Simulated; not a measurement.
**The series with 5 electrons, B to Md⁹⁶⁺**

Aim: how levels and radii change as the nucleus grows at a fixed number of electrons, all in [He] 2s2 2p1.

Program: a radial shooting solver on a logarithmic mesh, Libxc functionals. Level of theory: scalar-relativistic Kohn-Sham, r2SCAN, spin-polarised, spherical densities, finite nucleus; open shells are filled with parallel spins first. These are calculated values, not measurements, unless marked.

## 1. Starting point

| Item | Value |
| --- | --- |
| electrons | 5 |
| ions | B, Al⁸⁺, Sc¹⁶⁺, Cu²⁴⁺, Rb³²⁺, Rh⁴⁰⁺, I⁴⁸⁺, Pm⁵⁶⁺, Tm⁶⁴⁺, Ir⁷²⁺, At⁸⁰⁺, Np⁸⁸⁺, Md⁹⁶⁺ |
| configuration | [He] 2s2 2p1 |

The outer shells:

[He] 2s2 2p1
```
[He] core
2s [↑↓]
2p [↑ ][  ][  ]
```

In the logs a row gives level, spin channel, occupation and eigenvalue; Etot, Ekin, Encl (electron-nucleus), Eh (Hartree) and Exc are energies, all in hartree; err is the last residual, it the number of iterations.

## 2. B

Input:

```text
Z 5
configuration [He] 2s2 2p1
relativity scalar-relativistic
functional r2scan,r2scan
spin polarised
nucleus finite rms 2.406 fm
c 137.035999084
```

Standard output:

```text
1s      1   1.0000          -6.75570141
2s      1   1.0000          -0.38650404
2p      1   1.0000          -0.14806484
1s      2   1.0000          -6.74334003
2s      2   1.0000          -0.32488774
2p      2   0.0000          -0.09479243
Etot -24.62923011701203
Ekin 24.548538823694408
Encl -56.91976836470206
Eh 11.57438005711983
Exc -3.8323806331242087
err 4.803697658564019e-07
it 18
```

The top filled level is 2p up, -4.029 eV.

Sizes of the orbitals, from the radial functions (bohr):

| level | occupation | energy (eV) | <r> | outermost maximum (interpolated) | 90 % within | nodes |
| --- | --- | --- | --- | --- | --- | --- |
| 1s up | 1 | -183.83 | 0.3283 | 0.211 | 0.589 | 0 |
| 1s down | 1 | -183.50 | 0.3275 | 0.210 | 0.588 | 0 |
| 2s up | 1 | -10.517 | 1.942 | 1.51 | 3.09 | 1 |
| 2s down | 1 | -8.841 | 1.987 | 1.54 | 3.17 | 1 |
| 2p up | 1 | -4.029 | 2.242 | 1.59 | 3.81 | 0 |
| 2p down | 0 | -2.579 | 2.306 | 1.66 | 3.89 | 0 |

Radial density 4πr²ρ:

```
r (bohr)  4πr²ρ (e/bohr)
  0.0100         0.08256
  0.0138          0.1507
  0.0190          0.2713
  0.0263          0.4856
  0.0363          0.8338
  0.0499           1.380
  0.0688           2.170
  0.0955           3.213
   0.131           4.281
   0.181           5.017
   0.249           4.946
   0.346           3.835
   0.477           2.239
   0.656           1.112
   0.904          0.9785
    1.25           1.373
    1.73           1.436
    2.38          0.9619
    3.28          0.3920
    4.55         0.08697
    6.27         0.01072
    8.63       0.0006712
```

## 3. Al⁸⁺

Input:

```text
Z 13
configuration [He] 2s2 2p1 3s0 3p0
relativity scalar-relativistic
functional r2scan,r2scan
spin polarised
nucleus finite rms 3.061 fm
c 137.035999084
```

Standard output:

```text
1s      1   1.0000         -67.03637269
2s      1   1.0000         -12.47202635
2p      1   1.0000         -11.31917086
3s      1   0.0000          -4.43677543
3p      1   0.0000          -4.11727729
1s      2   1.0000         -66.91022851
2s      2   1.0000         -12.20587295
2p      2   0.0000         -11.00785419
3s      2   0.0000          -4.21203420
3p      2   0.0000          -3.88105343
Etot -204.24203626937748
Ekin 204.91809394103575
Encl -435.9990668410205
Eh 38.3191824780357
Exc -11.480245847428412
err 7.020778128339065e-07
it 13
```

The top filled level is 2p up, -308.01 eV.

## 4. Sc¹⁶⁺

Input:

```text
Z 21
configuration [He] 2s2 2p1 3s0 3p0
relativity scalar-relativistic
functional r2scan,r2scan
spin polarised
nucleus finite rms 3.5459 fm
c 137.035999084
```

Standard output:

```text
1s      1   1.0000        -192.20843356
2s      1   1.0000         -40.81487600
2p      1   1.0000         -38.62691183
3s      1   0.0000         -16.06733129
3p      1   0.0000         -15.41943367
1s      2   1.0000        -191.95943885
2s      2   1.0000         -40.35133435
2p      2   0.0000         -38.05459923
3s      2   0.0000         -15.72556836
3p      2   0.0000         -15.08521810
Etot -562.2699255993527
Ekin 568.0752264064247
Encl -1176.249929110286
Eh 65.07438272469032
Exc -19.169605620181656
err 5.079399478063737e-07
it 11
```

2p up is the highest filled level (-1051.1 eV).

## 5. Cu²⁴⁺

Input:

```text
Z 29
configuration [He] 2s2 2p1 3s0 3p0
relativity scalar-relativistic
functional r2scan,r2scan
spin polarised
nucleus finite rms 3.8823 fm
c 137.035999084
```

Standard output:

```text
1s      1   1.0000        -383.55964189
2s      1   1.0000         -85.78529993
2p      1   1.0000         -82.18642588
3s      1   0.0000         -35.01921055
3p      1   0.0000         -33.94077317
1s      2   1.0000        -383.18517974
2s      2   1.0000         -85.12096642
2p      2   0.0000         -81.35219936
3s      2   0.0000         -34.55539015
3p      2   0.0000         -33.49789509
Etot -1102.5507436902353
Ekin 1125.1065607310225
Encl -2292.9296614649447
Eh 92.2783394866527
Exc -27.005982442965667
err 1.1760967875509057e-06
it 11
```

Highest occupied level: 2p up at -2236.4 eV.

## 6. Rb³²⁺

Input:

```text
Z 37
configuration [He] 2s2 2p1 3s0 3p0
relativity scalar-relativistic
functional r2scan,r2scan
spin polarised
nucleus finite rms 4.2036 fm
c 137.035999084
```

Standard output:

```text
1s      1   1.0000        -643.22309346
2s      1   1.0000        -148.02864562
2p      1   1.0000        -142.25530970
3s      1   0.0000         -61.51792737
3p      1   0.0000         -59.79047745
1s      2   1.0000        -642.72053723
2s      2   1.0000        -147.15809789
2p      2   0.0000        -141.15826054
3s      2   0.0000         -60.92154213
3p      2   0.0000         -59.22366411
Etot -1831.1065228068405
Ekin 1893.8116653860877
Encl -3810.020846343422
Eh 120.1662101525258
Exc -35.06355200203208
err 2.649653145200195e-06
it 10
```

The top filled level is 2p up, -3871.0 eV.

## 7. Rh⁴⁰⁺

Input:

```text
Z 45
configuration [He] 2s2 2p1 3s0 3p0
relativity scalar-relativistic
functional r2scan,r2scan
spin polarised
nucleus finite rms 4.4945 fm
c 137.035999084
```

Standard output:

```text
1s      1   1.0000        -974.23425673
2s      1   1.0000        -228.47450083
2p      1   1.0000        -219.19173104
3s      1   0.0000         -95.88516123
3p      1   0.0000         -93.12221556
1s      2   1.0000        -973.60059446
2s      2   1.0000        -227.39048578
2p      2   0.0000        -217.83081754
3s      2   0.0000         -95.14139605
3p      2   0.0000         -92.41101978
Etot -2756.4442099727867
Ekin 2900.3384481243684
Encl -5762.346353946123
Eh 148.98826539119787
Exc -43.424569542229904
err 3.3809038598518143e-06
it 8
```

2p up is the highest filled level (-5964.5 eV).

## 8. I⁴⁸⁺

Input:

```text
Z 53
configuration [He] 2s2 2p1 3s0 3p0
relativity scalar-relativistic
functional r2scan,r2scan
spin polarised
nucleus finite rms 4.75 fm
c 137.035999084
```

Standard output:

```text
1s      1   1.0000       -1380.71469760
2s      1   1.0000        -328.39693927
2p      1   1.0000        -313.45510788
3s      1   0.0000        -138.55855975
3p      1   0.0000        -134.13488543
1s      2   1.0000       -1379.94660471
2s      2   1.0000        -327.09024936
2p      2   0.0000        -311.82914116
3s      2   0.0000        -137.64804030
3p      2   0.0000        -133.25233841
Etot -3890.067448467388
Ekin 4181.896066851125
Encl -8198.811552696952
Eh 179.03498710241286
Exc -52.18694972397395
err 2.3151184581136717e-06
it 8
```

The top filled level is 2p up, -8529.5 eV.

## 9. Pm⁵⁶⁺

Input:

```text
Z 61
configuration [He] 2s2 2p1 3s0 3p0
relativity scalar-relativistic
functional r2scan,r2scan
spin polarised
nucleus finite rms 4.962 fm
c 137.035999084
```

Standard output:

```text
1s      1   1.0000       -1868.15176625
2s      1   1.0000        -449.50744929
2p      1   1.0000        -425.61040478
3s      1   0.0000        -190.12062326
3p      1   0.0000        -183.07530352
1s      2   1.0000       -1867.24590425
2s      2   1.0000        -447.96665451
2p      2   0.0000        -423.71809640
3s      2   0.0000        -189.01879129
3p      2   0.0000        -181.98622348
Etot -5247.245032723948
Ekin 5791.089408740401
Encl -11187.52069002865
Eh 210.65872773036716
Exc -61.47247916606538
err 1.7765043676501204e-06
it 8
```

2p up is the highest filled level (-11581.4 eV).

## 10. Tm⁶⁴⁺

Input:

```text
Z 69
configuration [He] 2s2 2p1 3s0 3p0
relativity scalar-relativistic
functional r2scan,r2scan
spin polarised
nucleus finite rms 5.2256 fm
c 137.035999084
```

Standard output:

```text
1s      1   1.0000       -2443.79814601
2s      1   1.0000        -594.09293455
2p      1   1.0000        -556.33471610
3s      1   0.0000        -251.34088324
3p      1   0.0000        -240.24214726
1s      2   1.0000       -2442.75170164
2s      2   1.0000        -592.30396719
2p      2   0.0000        -554.17473709
3s      2   0.0000        -250.01718225
3p      2   0.0000        -238.90102426
Etot -6848.116650978783
Ekin 7802.717721346449
Encl -14823.697934378142
Eh 244.3017149072279
Exc -71.43815285431742
err 1.4861836757551966e-06
it 8
```

Highest occupied level: 2p up at -15138.6 eV.

## 11. Ir⁷²⁺

Input:

```text
Z 77
configuration [He] 2s2 2p1 3s0 3p0
relativity scalar-relativistic
functional r2scan,r2scan
spin polarised
nucleus finite rms 5.4032 fm
c 137.035999084
```

Standard output:

```text
1s      1   1.0000       -3117.33903161
2s      1   1.0000        -765.23659204
2p      1   1.0000        -706.42578681
3s      1   0.0000        -323.24240876
3p      1   0.0000        -305.99115224
1s      2   1.0000       -3116.15065740
2s      2   1.0000        -763.18210524
2p      2   0.0000        -703.99675613
3s      2   0.0000        -321.65913230
3p      2   0.0000        -304.33925053
Etot -8719.517932862449
Ekin 10325.681606335516
Encl -19243.446989449923
Eh 280.5433340154003
Exc -82.29588376344223
err 1.3271402880861373e-06
it 8
```

2p up is the highest filled level (-19222.8 eV).

## 12. At⁸⁰⁺

Input:

```text
Z 85
configuration [He] 2s2 2p1 3s0 3p0
relativity scalar-relativistic
functional r2scan,r2scan
spin polarised
nucleus finite rms 5.5391 fm
c 137.035999084
```

Standard output:

```text
1s      1   1.0000       -3901.82593396
2s      1   1.0000        -967.15163985
2p      1   1.0000        -876.81329835
3s      1   0.0000        -407.20081912
3p      1   0.0000        -380.74177692
1s      2   1.0000       -3900.49719307
2s      2   1.0000        -964.81020244
2p      2   0.0000        -874.11350123
3s      2   0.0000        -405.31167641
3p      2   0.0000        -378.70338832
Etot -10897.584135387975
Ekin 13522.316993818742
Encl -24645.72688329135
Eh 320.1676794697553
Exc -94.34192538512315
err 1.2295987496464698e-06
it 8
```

Highest occupied level: 2p up at -23859 eV.

## 13. Np⁸⁸⁺

Input:

```text
Z 93
configuration [He] 2s2 2p1 3s0 3p0
relativity scalar-relativistic
functional r2scan,r2scan
spin polarised
nucleus finite rms 5.7436 fm
c 137.035999084
```

Standard output:

```text
1s      1   1.0000       -4815.03829903
2s      1   1.0000       -1205.69687731
2p      1   1.0000       -1068.57324333
3s      1   0.0000        -505.09438754
3p      1   0.0000        -464.98555555
1s      2   1.0000       -4813.57576583
2s      2   1.0000       -1203.04215049
2p      2   0.0000       -1065.59971500
3s      2   0.0000        -502.84272488
3p      2   0.0000        -462.46327818
Etot -13431.608706771493
Ekin 17640.64458905236
Encl -31328.51816839426
Eh 364.2700412779359
Exc -108.00516870752892
err 1.133668482297635e-06
it 8
```

The top filled level is 2p up, -29077 eV.

## 14. Md⁹⁶⁺

Input:

```text
Z 101
configuration [He] 2s2 2p1 3s0 3p0
relativity scalar-relativistic
functional r2scan,r2scan
spin polarised
nucleus finite rms 5.8921 fm
c 137.035999084
```

Standard output:

```text
1s      1   1.0000       -5882.26896075
2s      1   1.0000       -1489.33297023
2p      1   1.0000       -1282.94332478
3s      1   0.0000        -619.57735202
3p      1   0.0000        -559.29621162
1s      2   1.0000       -5880.68745806
2s      2   1.0000       -1486.33289006
2p      2   0.0000       -1279.68975874
3s      2   0.0000        -616.89296441
3p      2   0.0000        -556.16380801
Etot -16391.73093122951
Ekin 23081.65537229287
Encl -39763.91732488161
Eh 414.48109799435554
Exc -123.95007663512689
err 1.0521540584991036e-06
it 8
```

2p up is the highest filled level (-34911 eV).

## 15. Summary of results

```csv
ion,E (hartree),ε(1s down) (eV),ε(2s up) (eV),ε(2s down) (eV),ε(2p up) (eV),"ε(2p down, empty) (eV)",<r>(2p up) (bohr)
B,-24.62923,-183.50,-10.517,-8.841,-4.029,-2.579,2.242
Al⁸⁺,-204.24204,-1820.7,-339.38,-332.14,-308.01,-299.54,0.4737
Sc¹⁶⁺,-562.26993,-5223.5,-1110.6,-1098.0,-1051.1,-1035.5,0.2680
Cu²⁴⁺,-1102.55074,-10427.0,-2334.3,-2316.3,-2236.4,-2213.7,0.1865
Rb³²⁺,-1831.10652,-17489.3,-4028.1,-4004.4,-3871.0,-3841.1,0.1426
Rh⁴⁰⁺,-2756.44421,-26493,-6217.1,-6187.6,-5964.5,-5927.5,0.1150
I⁴⁸⁺,-3890.06745,-37550,-8936.1,-8900.6,-8529.5,-8485.3,0.09608
Pm⁵⁶⁺,-5247.2450,-50810,-12231.7,-12189.8,-11581.4,-11530.0,0.08219
Tm⁶⁴⁺,-6848.1167,-66471,-16166.1,-16117.4,-15138.6,-15079.9,0.07154
Ir⁷²⁺,-8719.5179,-84795,-20823,-20767,-19222.8,-19156.7,0.06309
At⁸⁰⁺,-10897.5841,-106138,-26318,-26254,-23859,-23786,0.05621
Np⁸⁸⁺,-13431.6087,-130984,-32809,-32736,-29077,-28996,0.05047
Md⁹⁶⁺,-16391.7309,-160022,-40527,-40445,-34911,-34822,0.04560
```

**Reading.** Between B and Md⁹⁶⁺, 2p up binds 8665 times more strongly and its mean radius falls by a factor 49.2. The order of these tabulated levels, which need not hold every outer shell, does not change along the series. The configuration is held, so it need not be the ground state of every ion.

Cost: 13 timed runs behind this needed 0.07 to 0.12 s of wall time each (median 0.08 s), on one thread (processor not recorded).
